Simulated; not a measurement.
## Molecular dynamics of NaNdS2O8

The input (input.yaml):

```yaml
accuracy: low
crystal:
  lattice:
    - [6.380132, 0.0, 0.0]
    - [-0.117837, 7.025554, 0.0]
    - [-0.785155, -1.179023, 7.079445]
  atoms:
    - { symbol: Na, position: [0.94679857, 0.28982604, 0.69405221] }
    - { symbol: Na, position: [0.07037643, 0.68174311, 0.27403286] }
    - { symbol: Nd, position: [0.36098558, 0.18439636, 0.20884304], spin: 3.0 }
    - { symbol: Nd, position: [0.63636057, 0.81328428, 0.8010653], spin: 3.0 }
    - { symbol: S, position: [0.86107554, 0.18906777, 0.20812945] }
    - { symbol: S, position: [0.14230969, 0.81393029, 0.79859581] }
    - { symbol: S, position: [0.43718917, 0.28765622, 0.70358833] }
    - { symbol: S, position: [0.55791137, 0.71909797, 0.27987885] }
    - { symbol: O, position: [0.60046226, 0.44628952, 0.72944086] }
    - { symbol: O, position: [0.39103894, 0.55826561, 0.24008351] }
    - { symbol: O, position: [0.29204494, 0.29753045, 0.52592985] }
    - { symbol: O, position: [0.6890294, 0.73136614, 0.47240123] }
    - { symbol: O, position: [0.72947072, 0.25929107, 0.36178797] }
    - { symbol: O, position: [0.2391439, 0.74010923, 0.62905071] }
    - { symbol: O, position: [0.98341864, 0.34696949, 0.15255285] }
    - { symbol: O, position: [0.02892146, 0.66834448, 0.8767353] }
    - { symbol: O, position: [0.99823447, 0.97084886, 0.77036473] }
    - { symbol: O, position: [0.01943041, 0.04649871, 0.26251184] }
    - { symbol: O, position: [0.32591784, 0.89090473, 0.94228886] }
    - { symbol: O, position: [0.70016741, 0.09312271, 0.04980321] }
    - { symbol: O, position: [0.70028692, 0.68504295, 0.12810926] }
    - { symbol: O, position: [0.30442742, 0.30035959, 0.86022117] }
    - { symbol: O, position: [0.45123457, 0.90562333, 0.29628867] }
    - { symbol: O, position: [0.54905165, 0.10165523, 0.67861277] }
magnetization:
  spin_polarized: true
basis:
  ecutwfc: 420.0
kpoints:
  mp_grid: { grid: [2, 1, 1] }
hamiltonian:
  xc: pbe
scf:
  occupations: { method: fermi_dirac, width: 0.05 }
  lower_state_search: "off"
md:
  timestep: 1
  n_steps: 50
  ensemble: nvt_langevin
  temperature: 650.0
  initial_velocities: maxwell_boltzmann
  seed: 182557
  friction: 0.5
```

Run as:

```bash
$ dft run input.yaml --threads 1 --pin off --max-ram 3072MiB --backend cpu --events-out ev --progress --plain --runs-dir out
```

It goes on from the last frame of an earlier run, with new velocities.

Output, in part (step lines):

```
md step     0: t =     0.00 fs  T =   622.9 K  F+E_penalty+E_count = -30329.53708161 eV  E_kin = 1.932437 eV  (72 SCF iters)
md step     1: t =     1.00 fs  T =   571.6 K  F+E_penalty+E_count = -30329.51556707 eV  E_kin = 1.773090 eV  (16 SCF iters)
md step     2: t =     2.00 fs  T =   515.0 K  F+E_penalty+E_count = -30329.47490668 eV  E_kin = 1.597563 eV  (15 SCF iters)
md step     3: t =     3.00 fs  T =   709.6 K  F+E_penalty+E_count = -30329.44915129 eV  E_kin = 2.201366 eV  (13 SCF iters)
md step     4: t =     4.00 fs  T =   539.0 K  F+E_penalty+E_count = -30329.42315583 eV  E_kin = 1.672129 eV  (14 SCF iters)
md step     5: t =     5.00 fs  T =   612.7 K  F+E_penalty+E_count = -30329.39139508 eV  E_kin = 1.900672 eV  (13 SCF iters)
md step     6: t =     6.00 fs  T =   627.8 K  F+E_penalty+E_count = -30329.37741110 eV  E_kin = 1.947436 eV  (16 SCF iters)
md step     7: t =     7.00 fs  T =   615.3 K  F+E_penalty+E_count = -30329.35534854 eV  E_kin = 1.908819 eV  (16 SCF iters)
md step     8: t =     8.00 fs  T =   529.2 K  F+E_penalty+E_count = -30329.30207751 eV  E_kin = 1.641743 eV  (16 SCF iters)
md step     9: t =     9.00 fs  T =   576.3 K  F+E_penalty+E_count = -30329.24910981 eV  E_kin = 1.787740 eV  (16 SCF iters)
md step    10: t =    10.00 fs  T =   816.8 K  F+E_penalty+E_count = -30329.21428364 eV  E_kin = 2.534038 eV  (17 SCF iters)
md step    11: t =    11.00 fs  T =   662.8 K  F+E_penalty+E_count = -30329.19482987 eV  E_kin = 2.056023 eV  (16 SCF iters)
md step    12: t =    12.00 fs  T =   515.9 K  F+E_penalty+E_count = -30329.17796196 eV  E_kin = 1.600450 eV  (13 SCF iters)
md step    13: t =    13.00 fs  T =   659.0 K  F+E_penalty+E_count = -30329.17325744 eV  E_kin = 2.044397 eV  (14 SCF iters)
md step    14: t =    14.00 fs  T =   678.3 K  F+E_penalty+E_count = -30329.16956219 eV  E_kin = 2.104213 eV  (15 SCF iters)
md step    15: t =    15.00 fs  T =   725.3 K  F+E_penalty+E_count = -30329.15586521 eV  E_kin = 2.250208 eV  (15 SCF iters)
md step    16: t =    16.00 fs  T =   781.8 K  F+E_penalty+E_count = -30329.16022118 eV  E_kin = 2.425201 eV  (15 SCF iters)
md step    17: t =    17.00 fs  T =   767.3 K  F+E_penalty+E_count = -30329.14214645 eV  E_kin = 2.380368 eV  (17 SCF iters)
md step    18: t =    18.00 fs  T =   748.2 K  F+E_penalty+E_count = -30329.10777036 eV  E_kin = 2.320969 eV  (17 SCF iters)
md step    19: t =    19.00 fs  T =   703.4 K  F+E_penalty+E_count = -30329.09378479 eV  E_kin = 2.182154 eV  (16 SCF iters)
md step    20: t =    20.00 fs  T =   688.6 K  F+E_penalty+E_count = -30329.09153442 eV  E_kin = 2.136346 eV  (16 SCF iters)
md step    21: t =    21.00 fs  T =   628.6 K  F+E_penalty+E_count = -30329.09069438 eV  E_kin = 1.950041 eV  (14 SCF iters)
md step    22: t =    22.00 fs  T =   757.6 K  F+E_penalty+E_count = -30329.07638269 eV  E_kin = 2.350344 eV  (15 SCF iters)
md step    23: t =    23.00 fs  T =   782.1 K  F+E_penalty+E_count = -30329.08479297 eV  E_kin = 2.426273 eV  (14 SCF iters)
md step    24: t =    24.00 fs  T =   681.2 K  F+E_penalty+E_count = -30329.09837967 eV  E_kin = 2.113270 eV  (14 SCF iters)
md step    25: t =    25.00 fs  T =   629.8 K  F+E_penalty+E_count = -30329.09569596 eV  E_kin = 1.953854 eV  (15 SCF iters)
md step    26: t =    26.00 fs  T =   605.2 K  F+E_penalty+E_count = -30329.09075115 eV  E_kin = 1.877559 eV  (14 SCF iters)
md step    27: t =    27.00 fs  T =   720.4 K  F+E_penalty+E_count = -30329.08783024 eV  E_kin = 2.234716 eV  (11 SCF iters)
md step    28: t =    28.00 fs  T =   593.7 K  F+E_penalty+E_count = -30329.07914690 eV  E_kin = 1.841835 eV  (14 SCF iters)
md step    29: t =    29.00 fs  T =   783.2 K  F+E_penalty+E_count = -30329.04780449 eV  E_kin = 2.429812 eV  (15 SCF iters)
md step    30: t =    30.00 fs  T =   570.3 K  F+E_penalty+E_count = -30329.01555708 eV  E_kin = 1.769072 eV  (13 SCF iters)
md step    31: t =    31.00 fs  T =   786.2 K  F+E_penalty+E_count = -30328.96069382 eV  E_kin = 2.438897 eV  (13 SCF iters)
md step    32: t =    32.00 fs  T =   610.8 K  F+E_penalty+E_count = -30328.87425602 eV  E_kin = 1.894714 eV  (13 SCF iters)
md step    33: t =    33.00 fs  T =   376.0 K  F+E_penalty+E_count = -30328.83961487 eV  E_kin = 1.166334 eV  (13 SCF iters)
md step    34: t =    34.00 fs  T =   619.3 K  F+E_penalty+E_count = -30328.79529003 eV  E_kin = 1.921342 eV  (16 SCF iters)
md step    35: t =    35.00 fs  T =   591.7 K  F+E_penalty+E_count = -30328.75758112 eV  E_kin = 1.835477 eV  (16 SCF iters)
md step    36: t =    36.00 fs  T =   661.7 K  F+E_penalty+E_count = -30328.78298251 eV  E_kin = 2.052905 eV  (16 SCF iters)
md step    37: t =    37.00 fs  T =   499.9 K  F+E_penalty+E_count = -30328.80957758 eV  E_kin = 1.550740 eV  (16 SCF iters)
md step    38: t =    38.00 fs  T =   661.5 K  F+E_penalty+E_count = -30328.87505842 eV  E_kin = 2.052273 eV  (16 SCF iters)
md step    39: t =    39.00 fs  T =   423.1 K  F+E_penalty+E_count = -30328.94378469 eV  E_kin = 1.312424 eV  (16 SCF iters)
md step    40: t =    40.00 fs  T =   516.9 K  F+E_penalty+E_count = -30329.00455918 eV  E_kin = 1.603573 eV  (16 SCF iters)
md step    41: t =    41.00 fs  T =   744.5 K  F+E_penalty+E_count = -30329.05530771 eV  E_kin = 2.309666 eV  (13 SCF iters)
md step    42: t =    42.00 fs  T =   664.1 K  F+E_penalty+E_count = -30329.06221441 eV  E_kin = 2.060233 eV  (16 SCF iters)
md step    43: t =    43.00 fs  T =   643.2 K  F+E_penalty+E_count = -30329.07668852 eV  E_kin = 1.995490 eV  (16 SCF iters)
md step    44: t =    44.00 fs  T =   723.7 K  F+E_penalty+E_count = -30329.09675497 eV  E_kin = 2.244996 eV  (17 SCF iters)
md step    45: t =    45.00 fs  T =   778.9 K  F+E_penalty+E_count = -30329.10715001 eV  E_kin = 2.416252 eV  (18 SCF iters)
md step    46: t =    46.00 fs  T =   534.3 K  F+E_penalty+E_count = -30329.11813292 eV  E_kin = 1.657405 eV  (17 SCF iters)
md step    47: t =    47.00 fs  T =   555.3 K  F+E_penalty+E_count = -30329.15313236 eV  E_kin = 1.722624 eV  (20 SCF iters)
md step    48: t =    48.00 fs  T =   452.1 K  F+E_penalty+E_count = -30329.17352417 eV  E_kin = 1.402372 eV  (11 SCF iters)
md step    49: t =    49.00 fs  T =   581.0 K  F+E_penalty+E_count = -30329.14528032 eV  E_kin = 1.802402 eV  (16 SCF iters)
md step    50: t =    50.00 fs  T =   437.4 K  F+E_penalty+E_count = -30329.12328109 eV  E_kin = 1.356918 eV  (19 SCF iters)
```

The run went to its last step. A run of 0.05 ps of so small a system gives no equilibrium averages. No Hubbard correction was used and the magnetic state wasn't searched. The friction is so strong that the motion is overdamped, so the time scale means little. Limits of this set-up: coarse k mesh, low accuracy level.

Mean squared displacements from the first frame to the last, about the centre of mass: Na 0.02 Å², Nd 0.00 Å², S 0.00 Å², O 0.01 Å².

Last frame:

```xyz
24
Lattice="6.3801 0.0000 0.0000 -0.1178 7.0256 0.0000 -0.7852 -1.1790 7.0794" Properties=species:S:1:pos:R:3
Na 5.535 1.196 5.004
Na 0.114 4.520 1.805
Nd 2.107 1.096 1.515
Nd 3.308 4.764 5.631
S 5.312 1.050 1.454
S 0.167 4.812 5.636
S 2.318 1.184 4.968
S 3.315 4.715 1.953
O 3.298 2.273 5.083
O 2.281 3.665 1.665
O 1.382 1.511 3.711
O 3.961 4.463 3.276
O 4.369 1.379 2.579
O 0.920 4.455 4.379
O 6.073 2.246 1.029
O -0.623 3.719 6.089
O 5.660 6.002 5.463
O -0.078 0.001 1.741
O 1.223 5.271 6.672
O 4.413 0.537 0.328
O 4.271 4.688 0.854
O 1.302 1.185 6.087
O 2.629 6.029 2.015
O 2.935 -0.120 4.742
```

The run took 14 min on 1 thread of Arm Neoverse V2, on a shared host, peak memory 0.69 GiB.
